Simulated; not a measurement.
# HfN: Sb on a Hf site, part 2 of 4

Aim: put Sb on a Hf site into a supercell of HfN (P6_3/mmc host), relax it, and see where its spin, its levels and any extra charge sit.

DFT PBE, scalar-relativistic, plane waves, PAW. Earlier steps stand in the parts before.

## Step 4: The neutral defect

File input.yaml:

```yaml
crystal:
  lattice:
    - [-4.700862, 2.714044, 5.416768]
    - [4.700862, -2.714044, 5.416768]
    - [4.700862, 8.142132, -5.416767]
  atoms:
    - { symbol: Sb, position: [0.5375452331, 0.212118173, -0.0002217457], spin: 0.2 }
    - { symbol: Hf, position: [0.0394423247, 0.7103020947, -5.31138e-05] }
    - { symbol: Hf, position: [0.8727942534, 0.0442002761, 0.1672445413] }
    - { symbol: Hf, position: [0.3731746589, 0.541439328, 0.1648499228] }
    - { symbol: Hf, position: [0.2077329049, 0.8752797308, 0.3332307632] }
    - { symbol: Hf, position: [0.7085442074, 0.3733047571, 0.3320519748] }
    - { symbol: Hf, position: [0.5422070511, 0.7071967793, 0.4996031096] }
    - { symbol: Hf, position: [0.0425447595, 0.2075280823, 0.5002805745] }
    - { symbol: Hf, position: [0.8744516832, 0.5419955044, 0.6666378219] }
    - { symbol: Hf, position: [0.3764281111, 0.041218475, 0.667813194] }
    - { symbol: Hf, position: [0.2082966101, 0.3765469809, 0.8350600669] }
    - { symbol: Hf, position: [0.7055648732, 0.876829163, 0.8326271862] }
    - { symbol: Hf, position: [0.9490353187, 0.2947426939, -1.40149e-05] }
    - { symbol: Hf, position: [0.4550227838, 0.8007535025, -1.43337e-05] }
    - { symbol: Hf, position: [0.2899678708, 0.1237856415, 0.1653699229] }
    - { symbol: Hf, position: [0.7913644308, 0.6251593759, 0.1653357554] }
    - { symbol: Hf, position: [0.6248414311, 0.955280304, 0.3361592864] }
    - { symbol: Hf, position: [0.1306872286, 0.4611205665, 0.3361659217] }
    - { symbol: Hf, position: [0.9593412592, 0.7904931176, 0.4999464386] }
    - { symbol: Hf, position: [0.459318155, 0.2904597414, 0.4999593522] }
    - { symbol: Hf, position: [0.2886157702, 0.6192403529, 0.6637586053] }
    - { symbol: Hf, position: [0.7943646911, 0.1249695586, 0.6637657198] }
    - { symbol: Hf, position: [0.6259572981, 0.4599312068, 0.8344807661] }
    - { symbol: Hf, position: [0.1243114761, 0.9583106799, 0.8344676168] }
    - { symbol: "N", position: [-0.0026041238, 0.0018633907, 0.0001724952] }
    - { symbol: "N", position: [0.4932043431, 0.5191597865, 0.000238881], spin: 0.2 }
    - { symbol: "N", position: [0.3330525714, 0.83408689, 0.1679627613] }
    - { symbol: "N", position: [0.8513586402, 0.3386824513, 0.1803896296], spin: 0.2 }
    - { symbol: "N", position: [0.6675038549, 0.6647617569, 0.3331253964] }
    - { symbol: "N", position: [0.168018329, 0.1656073752, 0.3337632225] }
    - { symbol: "N", position: [-0.0001376273, 0.498774276, 0.499783672] }
    - { symbol: "N", position: [0.5002908035, -0.0007321757, 0.5006441851] }
    - { symbol: "N", position: [0.3345821078, 0.3318938885, 0.6672635143] }
    - { symbol: "N", position: [0.8344029904, 0.831944835, 0.6665453631] }
    - { symbol: "N", position: [0.6712195589, 0.1585161775, 0.8199730756], spin: 0.2 }
    - { symbol: "N", position: [0.1653494453, 0.6663015368, 0.8324685621] }
    - { symbol: "N", position: [0.2309229179, 0.2567495816, 0.0002036979], spin: 0.2 }
    - { symbol: "N", position: [0.748109004, 0.7525429317, 0.0001647153] }
    - { symbol: "N", position: [0.5914577496, 0.0788444988, 0.1803420164], spin: 0.2 }
    - { symbol: "N", position: [0.0836594594, 0.5846782336, 0.1679586363] }
    - { symbol: "N", position: [0.9179344429, 0.9155542208, 0.3337430338] }
    - { symbol: "N", position: [0.4181716181, 0.4154212822, 0.3331111142] }
    - { symbol: "N", position: [0.2512310413, 0.7501389825, 0.5006686449] }
    - { symbol: "N", position: [0.7508154712, 0.249707315, 0.4997502415] }
    - { symbol: "N", position: [0.5844331236, 0.5819712736, 0.6665813067] }
    - { symbol: "N", position: [0.0851962734, 0.0824858674, 0.6672553224] }
    - { symbol: "N", position: [0.9159565934, 0.4169019744, 0.832445336] }
    - { symbol: "N", position: [0.4112432389, 0.898676021, 0.8200297551], spin: 0.2 }
magnetization:
  spin_polarized: true
basis:
  ecutwfc: 420
  fft_grid_basis: typed
kpoints:
  mp_grid: { grid: [2, 2, 2] }
hamiltonian:
  xc: pbe
  pseudopotentials: { kind: paw }
scf:
  occupations: { method: gaussian, width: 0.05 }
output:
  forces: true
  stress: false
  eigenvalues: true
  bader: true
  write_density: true
  volumetric_format: npy
  populations: true
```

Command:

```sh
$ dft run input.yaml --threads 8 --pin off --max-ram 16384MiB --backend cpu --events-out ev --progress --plain --runs-dir out
```

The program printed:

```text
Warning: RAYON_NUM_THREADS=8 ignored (pool sized by the plan → 8); use --threads N
Engine: dft, x86_64-unknown-linux-gnu
Pseudopotentials: kind: paw
Pseudopotential: Sb, paw, valence charge 15, recommended cutoff 420 eV (normal), Sb.paw
Pseudopotential: Hf, paw, valence charge 26, recommended cutoff 420 eV (normal), Hf.paw
Pseudopotential: N, paw, valence charge 5, recommended cutoff 420 eV (normal), N.paw
Functional definition: PBE
  parameter kappa = 0.804
  parameter beta = 0.06672455060314922
  exchange = pbe_x(kappa = kappa, mu = beta*pi^2/3)
  correlation = pbe_c(beta = beta)
Crystal: 48 atoms, lattice volume = 552.872 Å³
Basis set: ecut = 420 eV, 10751 PW (Γ), exchange–correlation on 108×108×150 points (8 copies of the dense FFT grid, shifted against one another)
Bands: 441, of which v1, the nominal top of the filled ones, is band 367 counted from 1 (366 counted from 0)
Symmetry: 1 space group operations
Space group: P1 (ITA 1), of the structure as read, at distance tolerance 8.2e-5 Å
Magnetic group: BNS 1.1 (UNI 1), of the structure as read, at distance tolerance 8.2e-5 Å
k-points: 8
Non-local potential: Sb, projectors of the file, l = 0: 2, l = 1: 2, l = 2: 2, l = 3: 2
Non-local potential: Hf, projectors of the file, l = 0: 3, l = 1: 2, l = 2: 2, l = 3: 3
Non-local potential: N, projectors of the file, l = 0: 2, l = 1: 2, l = 2: 1
PAW form: soft (Blöchl's): semilocal exchange-correlation on the pseudo side does not see the compensation charge
PAW one-centre angular grid: Sb, 590 points (default); XC on 64 Gauss nodes
PAW one-centre angular grid: Hf, 590 points (default); XC on 64 Gauss nodes
PAW one-centre angular grid: N, 110 points (default); XC on 64 Gauss nodes
Initial density: superposition of atomic densities (chi_scale 0.1, normalization cell, long waves kept (reshape's long-wave potential 0.34 eV rms))
Starting moments: Σ|m| = 1.4 μB on 7 of 48 sites
Initial wavefunctions: pseudopotential atomic-orbital guess
Functional: x = pbe(κ = 0.804, μ = 0.2195149727645171), c = pbe(β = 0.06672455060314922)
SCF iter   1: F=—  HF=-377360.142599 eV  |F-HF|=—  |Δ(HF+E_count)|=         —  Δρ=3.58e-2 (↑3.58e-2 ↓3.16e-2)  dr2=1.01e2  dr2_m=1.09e-1  M=0.053 μB ∫|m|=0.194 μB  β_m=0.30  ethr=3.10e-3  ⟨swp⟩=5.5  Hψ=20185  notcnv=0  defer=285
Mixer restart at iter 1: flushing history
preconditioner: auto → Kerker (q_TF=auto, 2.860 Å⁻¹)  [metal: Δε(μ)=0.020 eV  Ē_g=18.253 eV  σ=0.050 eV  W_gap=0.22  n_scr=204 (ndim 8)  ℏωp=41.4 eV  f_vac=0.000  D(μ)=7.03/eV (n_scr^D=32)]
spin=Collinear: Kerker preconditioning applied to the charge; magnetization (m = ρ↑ − ρ↓) channel mixes plain (no charge-response kernel on spin).
SCF iter   2: F=—  HF=-377357.860533 eV  |F-HF|=—  |Δ(HF+E_count)|=    2.28e0  Δρ=2.50e-2 (↑2.50e-2 ↓2.29e-2)  dr2=6.08e1  dr2_m=5.67e-2  M=0.071 μB ∫|m|=0.160 μB  β_m=0.62  ethr=3.10e-3  ⟨swp⟩=2.0  Hψ=8199  notcnv=0  defer=1002
[... 13 lines left out ...]
SCF iter  16: F=—  HF=-377363.290188 eV  |F-HF|=—  |Δ(HF+E_count)|=   2.39e-9  Δρ=6.85e-7 (↑6.35e-7 ↓6.85e-7)  dr2=4.83e-9  dr2_m=1.46e-9  M=0.001 μB ∫|m|=0.001 μB  β_m=0.75  ethr=1.90e-12  ⟨swp⟩=4.0  Hψ=19648  notcnv=0
SCF iter  17: F=—  HF=-377363.290188 eV  |F-HF|=—  |Δ(HF+E_count)|=   5.36e-9  Δρ=4.61e-7 (↑4.58e-7 ↓4.61e-7)  dr2=1.08e-9  dr2_m=8.84e-10  M=0.001 μB ∫|m|=0.001 μB  β_m=0.87  ethr=1.00e-12  ⟨swp⟩=3.0  Hψ=15584  notcnv=0
SCF iter  18: F=-377363.290188 eV  HF=-377363.290188 eV  |F-HF|=5.82e-11  |Δ(HF+E_count)|=   6.29e-9  Δρ=2.76e-7 (↑2.66e-7 ↓2.76e-7)  dr2=2.62e-10  dr2_m=3.32e-10  M=0.000 μB ∫|m|=0.001 μB  ethr=1.00e-12  ⟨swp⟩=3.0  Hψ=17170  notcnv=0
SCF 1 converged in 18 iterations: F = -377363.290188 eV  dr2 = 2.62e-10
WARN: the starting moments were not kept: the SCF closed with an absolute magnetisation of 6.8e-4 μB, where they sum to 1.4 μB in size (7 sites). That is at most 0.1 of that sum. Measured as dr2_m measures the in/out step, that magnetisation stands 4.7e-9 eV from none, at or under the dr2_threshold of 1.0e-7 eV: it is no larger than a step whose dr2_m would equal this threshold. The system may hold no moment; this SCF shows only that its start led to no more than that. To try another start: raise the starting moments (crystal.atoms[].spin, magnetization.per_species, magnetization.initial_magnetization, or on a non-collinear deck that types none of these the spinor_matrix: blocks that start its atoms; where the total moment is fixed, keep their sum and leave initial_magnetization as it is; typed ones take the place of any that the run laid by itself, positive ones on a crystal's lanthanoids without a Hubbard term where scf.initial_density.shell_occupations: [] is typed) or, if the notice of its spin-set hold's release reads "site moments contracting" or "site moments show no strong build", lengthen the hold (scf.mixing.spin_hold: { on: { confirm: 4 } }). Each may lead to a state that holds a moment. A second SCF, from the converged charge density, with the starting moments and any scf.initial_density.shell_occupations laid on it anew, would have followed, and was not run: the deck does not ask for one (magnetization.retry_lost_moments is false, the default). To let it run, set magnetization.retry_lost_moments: true and run the deck again, where that key's refused combinations let it; where memory then withholds it, that run's warning says so.
SCF converged after 18 iterations
Magnetization: 0.0004 μB (366.5002 up, 366.4998 down)
Absolute magnetization: 0.0007 μB (∫|ρ↑−ρ↓|, with the PAW one-centre terms)
Spin contamination: 0.0000 ħ² per cell (⟨S²⟩ above its minimum at these occupations)
Per-site moments (μB) at R_I (Å): [(-1.2456780178705872e-6, 0.9809999817448095), (-4.139927994168801e-6, 0.9317626530130565), (-3.114031549504697e-6, 0.9165714479551461), (-3.8255622734791895e-6, 0.9234402232379326), (-4.8758061755420825e-6, 0.9264693418296224), (-3.2509493360241768e-6, 0.9170177389236092), (-4.665556719443295e-6, 0.9318193287968826), (-4.746374707476932e-6, 0.931976985466707), (-4.542649237335289e-6, 0.9262594771825902), (-2.803624427027513e-6, 0.9184175546920152), (-3.4051555234316244e-6, 0.9248919127081366), (-2.8697155029347584e-6, 0.9168586242833965), (1.2948005067810773e-5, 0.8996970173241885), (1.2967611769889844e-5, 0.8994938047135946), (1.5584691376481265e-5, 0.9302596680147451), (1.5588041808965778e-5, 0.9302266332383596), (1.1782394150371653e-5, 0.8892653447738527), (1.1771051356646962e-5, 0.8890964645774367), (1.230203163078766e-5, 0.9306387776996469), (1.2309914418688962e-5, 0.930732850936724), (9.607725380158144e-6, 0.890055317672298), (9.594701274924461e-6, 0.8898030968960935), (1.2654970707950313e-5, 0.9304092502844207), (1.2648050025371456e-5, 0.9303968261902154), (3.4387379746266236e-6, 0.9309911825894379), (3.265343100443436e-6, 0.8994938047135946), (1.133807430611814e-6, 0.9275482593420907), (-4.5617363618506854e-7, 0.8890964645774367), (7.532452361034686e-7, 0.9251664018482908), (1.4490095841958656e-6, 0.9264744094543664), (1.2446846719627638e-6, 0.9201480448728716), (1.248223652128566e-6, 0.9214847106358248), (1.1868949653401668e-6, 0.9255124251924862), (1.8102122606089526e-6, 0.9262753112001229), (-4.857129233901403e-7, 0.8898030968960935), (1.2347636091370313e-6, 0.9290997831346121), (3.231518322309272e-6, 0.8996970173241885), (3.413747595287545e-6, 0.9309139341863343), (-4.299152070173432e-7, 0.8892653447738527), (1.1423665307071768e-6, 0.9275841095884656), (1.4318122754447649e-6, 0.9264693418296224), (7.48916378514889e-7, 0.9251956736824828), (1.2376633809582183e-6, 0.9214896587386064), (1.2357965502309356e-6, 0.9202024103854364), (1.8036991515930789e-6, 0.9262594771825902), (1.1872411101602346e-6, 0.9254806871767062), (1.2297204865918027e-6, 0.9290743156721913), (-4.770464154540094e-7, 0.890055317672298)]
Free energy (F): -377363.290188 eV
Harris-Foulkes:  -377363.290188 eV  (|F-HF|=5.82e-11)
Internal energy: -377363.262510 eV  (E = F + TS)
E sigma→0 (E₀):  -377363.276349 eV
Entropy (-TS):   -0.027678 eV (-0.577 meV/atom)
Fermi energy:    23.076983 eV
--- Per-component energies (eV) ---
  E_band       = 4125.972282
  E_kinetic    = 13171.742380
  E_local      = -111104.965912  (includes V_loc(G=0)·N_el)
  E_nonlocal   = -27150.238260
  E_hartree    = 52774.735260
  E_xc         = -8527.724673
  E_vxc        = -8118.669446  (∫ρ·V_xc dr)
  E_paw        = -166966.450718  (= ΣΔE_a)
  E_vpaw       = 31778.628725  (= ΣTr[D̂ρ^β])
  E_aug_tail   = 0.002308  (compensation charges beyond the density's cutoff)
  E_ewald      = -129560.362895
  E_smearing   = -0.027678  (= −TS)
  E_closure    = 0.000000  (closes the sum)
  Σ components = -377363.290188   (vs F -377363.290188, Δ=0.00e0)
--- Forces (eV/Å), atoms counted from 1 ---
  atom   1  Sb    -0.00093662    -0.01440483    -0.00092647
  atom   2  Hf     0.01456696     0.01411466     0.00026805
  atom   3  Hf     0.00977521     0.02270647     0.00266144
  atom   4  Hf    -0.00419312     0.01217289     0.00143952
  atom   5  Hf     0.02575961     0.00952752     0.00076392
  atom   6  Hf     0.01715115     0.01514186     0.00166452
  atom   7  Hf     0.02337562     0.01021911     0.00076208
  atom   8  Hf     0.02733870     0.00946261     0.00183973
  atom   9  Hf     0.02944875     0.02726792     0.00048354
  atom  10  Hf     0.03163457     0.01926158    -0.00035389
  atom  11  Hf     0.01309995     0.03317178     0.00188732
  atom  12  Hf     0.02289242     0.01156149     0.00143253
  atom  13  Hf     0.00437671     0.00680370     0.01917074
  atom  14  Hf     0.00473776     0.00712183    -0.01919790
  atom  15  Hf     0.00338069     0.02403601    -0.00628626
  atom  16  Hf     0.00607673     0.02758658     0.00598607
  atom  17  Hf     0.03230823     0.01977303     0.00303232
  atom  18  Hf     0.03224570     0.02055343    -0.00350953
  atom  19  Hf     0.01585158     0.01441636    -0.00780055
  atom  20  Hf     0.01718845     0.01392840     0.00409800
  atom  21  Hf     0.01607321     0.01478728    -0.00429973
  atom  22  Hf     0.01435964     0.00952733     0.00212225
  atom  23  Hf    -0.00945014     0.03318869    -0.00514176
  atom  24  Hf    -0.00973548     0.03375045     0.00535411
  atom  25  N     -0.01623962    -0.01016255    -0.00109477
  atom  26  N      0.01054770    -0.02724803    -0.00695162
  atom  27  N     -0.02007424    -0.00933280     0.00189520
  atom  28  N     -0.00062802    -0.01839585     0.01276673
  atom  29  N     -0.01423705    -0.01945281     0.00241741
  atom  30  N     -0.02004901    -0.01276145     0.00178199
  atom  31  N     -0.02827340    -0.02265774     0.00237296
  atom  32  N     -0.02848889    -0.01154159    -0.00363394
  atom  33  N     -0.01417273    -0.01721674     0.00044437
  atom  34  N     -0.01489203    -0.01526740     0.00509652
  atom  35  N     -0.00395325    -0.01591726    -0.00185230
  atom  36  N     -0.02332090    -0.01978967    -0.00165333
  atom  37  N      0.01401873    -0.02591313     0.00697852
  atom  38  N     -0.01356749    -0.01157473     0.00052789
  atom  39  N      0.00042994    -0.01673703    -0.01436249
  atom  40  N     -0.01942749    -0.00948837    -0.00084531
  atom  41  N     -0.02108079    -0.01235919    -0.00218373
  atom  42  N     -0.01354865    -0.01849199    -0.00362531
  atom  43  N     -0.02611951    -0.01483499     0.00395811
  atom  44  N     -0.02665680    -0.02011135    -0.00272003
  atom  45  N     -0.01547418    -0.01702141    -0.00520751
  atom  46  N     -0.01319011    -0.01499591    -0.00104693
  atom  47  N     -0.02092853    -0.01726333     0.00171077
  atom  48  N     -0.00800004    -0.01714107    -0.00022318
  max |Σ_I F_I| component: 2.39e-7 eV/Å
--- Band table (eV; the first three rows and the last of 16) ---
[... 4 lines left out ...]
--- Löwdin populations: 48 sites ---
  site symbol       q [e]    m [muB]
     0     Sb     13.9586    -0.0000
     1     Hf     25.2746    -0.0000
     2     Hf     25.2822    -0.0000
     3     Hf     25.2880    -0.0000
     4     Hf     25.2875    -0.0000
     5     Hf     25.2746    -0.0000
     6     Hf     25.2684    -0.0000
     7     Hf     25.2679    -0.0000
     8     Hf     25.2875    -0.0000
     9     Hf     25.2750    -0.0000
    10     Hf     25.2878    -0.0000
    11     Hf     25.2826    -0.0000
    12     Hf     25.3033     0.0000
    13     Hf     25.3031     0.0000
    14     Hf     25.2994     0.0000
    15     Hf     25.2995     0.0000
    16     Hf     25.2904     0.0000
    17     Hf     25.2904     0.0000
    18     Hf     25.2803     0.0000
    19     Hf     25.2803     0.0000
    20     Hf     25.2907     0.0000
    21     Hf     25.2907     0.0000
    22     Hf     25.2996     0.0000
    23     Hf     25.2995     0.0000
    24      N      5.6452     0.0000
    25      N      5.6857     0.0000
    26      N      5.6461     0.0000
    27      N      5.6837    -0.0000
    28      N      5.6542     0.0000
    29      N      5.6512     0.0000
    30      N      5.6462     0.0000
    31      N      5.6461     0.0000
    32      N      5.6543     0.0000
    33      N      5.6509     0.0000
    34      N      5.6840    -0.0000
    35      N      5.6459     0.0000
    36      N      5.6858     0.0000
    37      N      5.6451     0.0000
    38      N      5.6837    -0.0000
    39      N      5.6460     0.0000
    40      N      5.6511     0.0000
    41      N      5.6541     0.0000
    42      N      5.6460     0.0000
    43      N      5.6461     0.0000
    44      N      5.6508     0.0000
    45      N      5.6542     0.0000
    46      N      5.6459     0.0000
    47      N      5.6841    -0.0000
  spilling = 0.002253 (of n_electrons = 733.000000)
--- Bader charges: 48 sites ---
  site symbol  charge [e]  shift [e]    m [muB]
     0     Sb      0.8811     0.0017     0.0000
     1     Hf      1.8376     0.0020     0.0000
     2     Hf      1.9087     0.0024     0.0000
     3     Hf      1.8986     0.0023     0.0000
     4     Hf      1.8624     0.0024     0.0000
     5     Hf      1.9326     0.0025     0.0000
     6     Hf      1.8594     0.0021     0.0000
     7     Hf      1.8598     0.0021     0.0000
     8     Hf      1.8627     0.0024     0.0000
     9     Hf      1.9324     0.0025     0.0000
    10     Hf      1.8993     0.0023     0.0000
    11     Hf      1.9078     0.0024     0.0000
    12     Hf      1.8555     0.0025     0.0000
    13     Hf      1.8558     0.0025     0.0000
    14     Hf      1.8387     0.0020     0.0000
    15     Hf      1.8386     0.0020     0.0000
    16     Hf      1.8698     0.0027     0.0000
    17     Hf      1.8698     0.0027     0.0000
    18     Hf      1.8444     0.0022     0.0000
    19     Hf      1.8444     0.0022     0.0000
    20     Hf      1.8693     0.0027     0.0000
    21     Hf      1.8694     0.0027     0.0000
    22     Hf      1.8388     0.0020     0.0000
    23     Hf      1.8390     0.0020     0.0000
    24      N     -1.8437     0.0021     0.0000
    25      N     -1.7785     0.0019     0.0000
    26      N     -1.8414     0.0022     0.0000
    27      N     -1.7824     0.0022     0.0000
    28      N     -1.8481     0.0022     0.0000
    29      N     -1.8425     0.0021     0.0000
    30      N     -1.8430     0.0023     0.0000
    31      N     -1.8432     0.0023     0.0000
    32      N     -1.8479     0.0022     0.0000
    33      N     -1.8425     0.0021     0.0000
    34      N     -1.7826     0.0022     0.0000
    35      N     -1.8415     0.0022     0.0000
    36      N     -1.7786     0.0019     0.0000
    37      N     -1.8438     0.0021     0.0000
    38      N     -1.7825     0.0022     0.0000
    39      N     -1.8415     0.0022     0.0000
    40      N     -1.8427     0.0021     0.0000
    41      N     -1.8482     0.0022     0.0000
    42      N     -1.8433     0.0023     0.0000
    43      N     -1.8431     0.0023     0.0000
    44      N     -1.8427     0.0021     0.0000
    45      N     -1.8480     0.0022     0.0000
    46      N     -1.8415     0.0022     0.0000
    47      N     -1.7826     0.0022     0.0000
  estimated error of the sums over rays = 6.8e-4 e
```

It took 3.1 min on 8 threads of Intel Xeon Platinum 8375C at 2.90GHz (Ice Lake), shared host; peak memory 8.8 GiB.

Density of the defect cell less that of the perfect one in a lattice plane of the grid's cell (edges 7.67 and 7.67 Å, at 0.000 of the third edge), which holds Sb and Hf and N.

Ten even steps from ' ' (-12.70 e/Å³) to '@' (4.42 e/Å³):
```
################################################
######################%%########################
##################%%@@@@%%######################
####################%%##**######################
%%##################**==++**####################
####**##############******######################
##****##########################################
################################################
################################################
################################################
########################****####################
################################################
****######################################%%@@##
++**####################******############@@@@##
++**##########**######**--::::++##########%%%%**
**############**######++::    ==################
######################**==::--**################
########################******##################
################################################
################################################
```
Columns run along the first of these edges and rows up along the second, over one cell in 24 and 20 even steps from the bottom left corner. Atoms in the plane (fractional): Sb at (0.54, 0.21), Hf at (0.04, 0.71), Hf at (0.95, 0.29), Hf at (0.46, 0.80), N at (1.00, 0.00), N at (0.49, 0.52), N at (0.23, 0.26), N at (0.75, 0.75).

[end of part 2 of 4]
